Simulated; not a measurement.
**LaTl: stress in a strained cell**

Aim: deform LaTl (equal xy, yz and zx engineering shear strains of +3 %) and compute stress, forces and field gradients with LAPW, PAW and all-electron datasets made for the crystal.

Computed with an electronic-structure code (DFT PBE, scalar-relativistic, unless a step's input says otherwise).

## 1. The structure to begin with

The structure is cubic, space group Pm-3m (No. 221). Conventional cell: a = 3.936 Å, b = 3.936 Å, c = 3.936 Å, α = 90.00°, β = 90.00°, γ = 90.00°. Around La (site symmetry m-3m) lie 8 Tl at 3.41 Å. Around Tl (site symmetry m-3m) lie 8 La at 3.41 Å.

As a file:

```
CELL_PARAMETERS angstrom
3.93600 0.00000 0.00000
0.00000 3.93600 0.00000
0.00000 0.00000 3.93600
ATOMIC_POSITIONS crystal
La 0.00000 0.00000 0.00000
Tl 0.50000 0.50000 0.50000
```

Atoms are numbered in the order of the input: La1, Tl2.

## 2. The deformed structure

Space group Pm-3m before, R-3m after.

## 3. LAPW, all electrons

input.yaml

```yaml
crystal:
  lattice:
    - [3.936, 0.05904, 0.05904]
    - [0.05904, 3.936, 0.05904]
    - [0.05904, 0.05904, 3.936]
  atoms:
    - { symbol: La, position: [0.0, 0.0, 0.0] }
    - { symbol: Tl, position: [0.5, 0.5, 0.5] }
kpoints:
  mp_grid: { grid: [8, 8, 8] }
scf:
  occupations: { method: fermi_dirac, width: 0.05 }
hamiltonian:
  xc: pbe
  pseudopotentials: { kind: all_electron, lapw: { basis_error: 0.001 } }
output:
  forces: true
  stress: true
  eigenvalues: true
```

The program printed, shortened:

```text
LAPW: plane waves up to 6.418 Å⁻¹, error target 1.0e-3 eV per atom; small_component_spin mean_spin; La in spheres of 1.628 Å, 29 of its electrons in bands, Dirac shells []; Tl in spheres of 1.747 Å, 35 of its electrons in bands, Dirac shells []
[...]
Pseudopotentials: kind: all_electron
Pseudopotential: La, LAPW, valence charge 29, Koelling and Harmon's equation, gaussian nucleus
Pseudopotential: Tl, LAPW, valence charge 35, Koelling and Harmon's equation, gaussian nucleus
Functional definition: PBE
[...]
Crystal: 2 atoms, lattice volume = 60.936 Å³
Basis set: ecut = 156.91864975235066 eV, 263 PW (Γ), exchange–correlation at level 2
Bands: 39, of which v1, the nominal top of the filled ones, is band 32 counted from 1 (31 counted from 0)
Symmetry: 12 space group operations
Space group: R-3m (ITA 166), of the structure as read, at distance tolerance 3.9e-5 Å
k-points: 65 of 512
[...]
SCF iter   1: F=—  HF=-781885.404967 eV  |F-HF|=—  |Δ(HF+E_count)|=         —  Δρ=6.10e-3  dr2=3.06e-2  ethr=4.78e-5  ⟨swp⟩=3.0  Hψ=16453  notcnv=0
[...]
SCF iter   9: F=-781885.244770 eV  HF=-781885.244770 eV  |F-HF|=3.14e-9  |Δ(HF+E_count)|=   2.43e-8  Δρ=1.95e-6  dr2=4.52e-9  ethr=2.06e-10  ⟨swp⟩=2.0  Hψ=7889  notcnv=0
[...]
SCF converged after 9 iterations
Free energy (F): -781885.244770 eV
[...]
E sigma→0 (E₀):  -781885.237642 eV
Entropy (-TS):   -0.014255 eV (-7.128 meV/atom)
Fermi energy:    16.113913 eV
[...]
--- Forces (eV/Å), atoms counted from 1 ---
  atom   1  La    -0.00000000     0.00000000    -0.00000000
  atom   2  Tl    -0.00000000     0.00000000    -0.00000000
[...]
--- Stress (GPa, compression-positive) ---
        2.358451      -0.785743      -0.785743
       -0.785743       2.358451      -0.785743
       -0.785743      -0.785743       2.358451
  P = ⅓ Tr σ = 2.3585 GPa (23.585 kbar)
--- Band table (eV; the first three rows and the last of 65) ---
[...]
```

Run time: 7.5 s. Hardware: 1 thread, shared host.

This run gives: pressure 2.36 GPa; no gap.

## 4. Frozen-core PAW

input.yaml, as its differences from that of step 3:

```diff
@@ -14,3 +14,3 @@
   xc: pbe
-  pseudopotentials: { kind: all_electron, lapw: { basis_error: 0.001 } }
+  pseudopotentials: { kind: paw }
 output:
@@ -19 +19,2 @@
   eigenvalues: true
+  efg: { contact_densities: true }
```

The program printed, shortened:

```text
La, Tl: output.efg is read without spin–orbit coupling, which moves field gradients at and beside such atoms by some per cent and up to a factor of two; PAW files take it under magnetization.noncollinear and magnetization.spin_orbit
[...]
Pseudopotentials: kind: paw
Pseudopotential: La, paw, valence charge 11, recommended cutoff 420 eV (normal)
Pseudopotential: Tl, paw, valence charge 13, recommended cutoff 420 eV (normal)
[... 1 set-up line as earlier in the session ...]
[...]
Crystal: 2 atoms, lattice volume = 60.936 Å³
Basis set: ecut = 420 eV, 1201 PW (Γ), exchange–correlation on 54×54×54 points (8 copies of the dense FFT grid, shifted against one another)
Bands: 16, of which v1, the nominal top of the filled ones, is band 12 counted from 1 (11 counted from 0)
[... 2 set-up lines as earlier in the session ...]
k-points: 65 of 512
[...]
--- Forces (eV/Å), atoms counted from 1 ---
  atom   1  La     0.00000000     0.00000000    -0.00000000
  atom   2  Tl    -0.00000000     0.00000000     0.00000000
[...]
--- Stress (GPa, compression-positive) ---
        2.335775      -0.785767      -0.785767
       -0.785767       2.335775      -0.785767
       -0.785767      -0.785767       2.335775
  P = ⅓ Tr σ = 2.3358 GPa (23.358 kbar)
--- PAW observables at the nuclei: V_zz in 10²¹ V/m², potentials from the cell's mean, atoms counted from 1 ---
  atom   1  La V_zz =    +1.295069   η = 0.0000   by run symmetry: allowed
            electrostatic potential = -9877.936512 V   contact ρ = 2247080.865244 e/Å³
  atom   2  Tl V_zz =    +1.439579   η = 0.0000   by run symmetry: allowed
            electrostatic potential = -17136.323273 V   contact ρ = 15283508.997600 e/Å³
--- Band table (eV; the first three rows and the last of 65) ---
  k-point 0: bands = ["-21.1415", "-4.6499", "-4.6499", "-4.6062", "0.3602", "0.3602", "0.4889", "0.4889", "0.5380", "3.8239", "11.5493", "11.5493", "13.1789", "13.1998", "13.1998", "13.4658"]
[...]
```

It took 2.5 s on 1 thread, shared host.

In short: pressure 2.34 GPa; no gap; Vzz La1 1.30 (η = 0.00), Tl2 1.44 (η = 0.00) (10²¹ V/m²).

## 5. All-electron PAW on datasets made for the crystal

input.yaml, as its differences from that of step 4:

```diff
@@ -14,3 +14,3 @@
   xc: pbe
-  pseudopotentials: { kind: paw }
+  pseudopotentials: { kind: all_electron, datasets: crystal }
 output:
```

The program printed, shortened:

```text
[...]
La, Tl: output.efg is read without spin–orbit coupling, which moves field gradients at and beside such atoms by some per cent and up to a factor of two; PAW files take it under magnetization.noncollinear and magnetization.spin_orbit
[...]
[... 1 set-up line as earlier in the session ...]
Pseudopotential: La, paw, valence charge 11, recommended cutoff 260 eV (normal), Koelling and Harmon's equation, gaussian nucleus
Pseudopotential: Tl, paw, valence charge 13, recommended cutoff 260 eV (normal), Koelling and Harmon's equation, gaussian nucleus
[... 1 set-up line as earlier in the session ...]
[...]
Crystal: 2 atoms, lattice volume = 60.936 Å³
Basis set: ecut = 260 eV, 583 PW (Γ), exchange–correlation on 48×48×48 points (8 copies of the dense FFT grid, shifted against one another)
Bands: 16, of which v1, the nominal top of the filled ones, is band 12 counted from 1 (11 counted from 0)
[...]
--- Forces (eV/Å), atoms counted from 1 ---
  atom   1  La    -0.00000000     0.00000000     0.00000000
  atom   2  Tl     0.00000000    -0.00000000    -0.00000000
[...]
--- Stress (GPa, compression-positive) ---
        2.358147      -0.785736      -0.785736
       -0.785736       2.358147      -0.785736
       -0.785736      -0.785736       2.358147
  P = ⅓ Tr σ = 2.3581 GPa (23.581 kbar)
--- PAW observables at the nuclei: V_zz in 10²¹ V/m², potentials from the cell's mean, atoms counted from 1 ---
  atom   1  La V_zz =    +1.316366   η = 0.0000   by run symmetry: allowed
            electrostatic potential = -9878.099925 V   contact ρ = 2246653.400969 e/Å³
  atom   2  Tl V_zz =    +1.313098   η = 0.0000   by run symmetry: allowed
            electrostatic potential = -17136.382694 V   contact ρ = 15273572.659884 e/Å³
--- Band table (eV; the first three rows and the last of 65) ---
  k-point 0: bands = ["-16.8484", "-0.3587", "-0.3587", "-0.3148", "4.6571", "4.6571", "4.7869", "4.7869", "4.8348", "8.1142", "15.8395", "15.8395", "17.4848", "17.5061"]
[...]
```

Wall time 4.6 s (1 thread, shared host).

This run gives: pressure 2.36 GPa; no gap; Vzz La1 1.32 (η = 0.00), Tl2 1.31 (η = 0.00) (10²¹ V/m²).

## 6. Stress and forces compared

Stress (GPa, compression positive):

```csv
method,xx,yy,zz,yz,xz,xy
LAPW,2.36,2.36,2.36,-0.79,-0.79,-0.79
PAW,2.34,2.34,2.34,-0.79,-0.79,-0.79
crystal datasets,2.36,2.36,2.36,-0.79,-0.79,-0.79
```

| method | pressure (GPa) | Vzz La1 (10²¹ V/m²) | Vzz Tl2 (10²¹ V/m²) | SCF cycles, all passes | time |
| --- | --- | --- | --- | --- | --- |
| LAPW | 2.36 | – | – | 9 | 7.5 s |
| PAW | 2.34 | 1.30 | 1.44 | 6 | 2.5 s |
| crystal datasets | 2.36 | 1.32 | 1.31 | 9 | 4.6 s |

## 7. Results

| quantity | value |
| --- | --- |
| pressure | LAPW 2.36, PAW 2.34, crystal datasets 2.36 GPa |
| largest shear or deviatoric stress (LAPW) | 0.79 GPa |

**Reading.** The largest part of the stress beyond the pressure is 0.79 GPa in size; the atoms are carried along and not relaxed. No run of the undeformed cell stands beside it, so the pressure holds what the given cell had before the change. PAW: stress within 0.02 GPa of LAPW. Crystal datasets: stress within 0.01 GPa of LAPW. Spin-orbit coupling is left out, though the cell holds Tl; in elements this heavy it can shift bands and gaps by tenths of an eV.
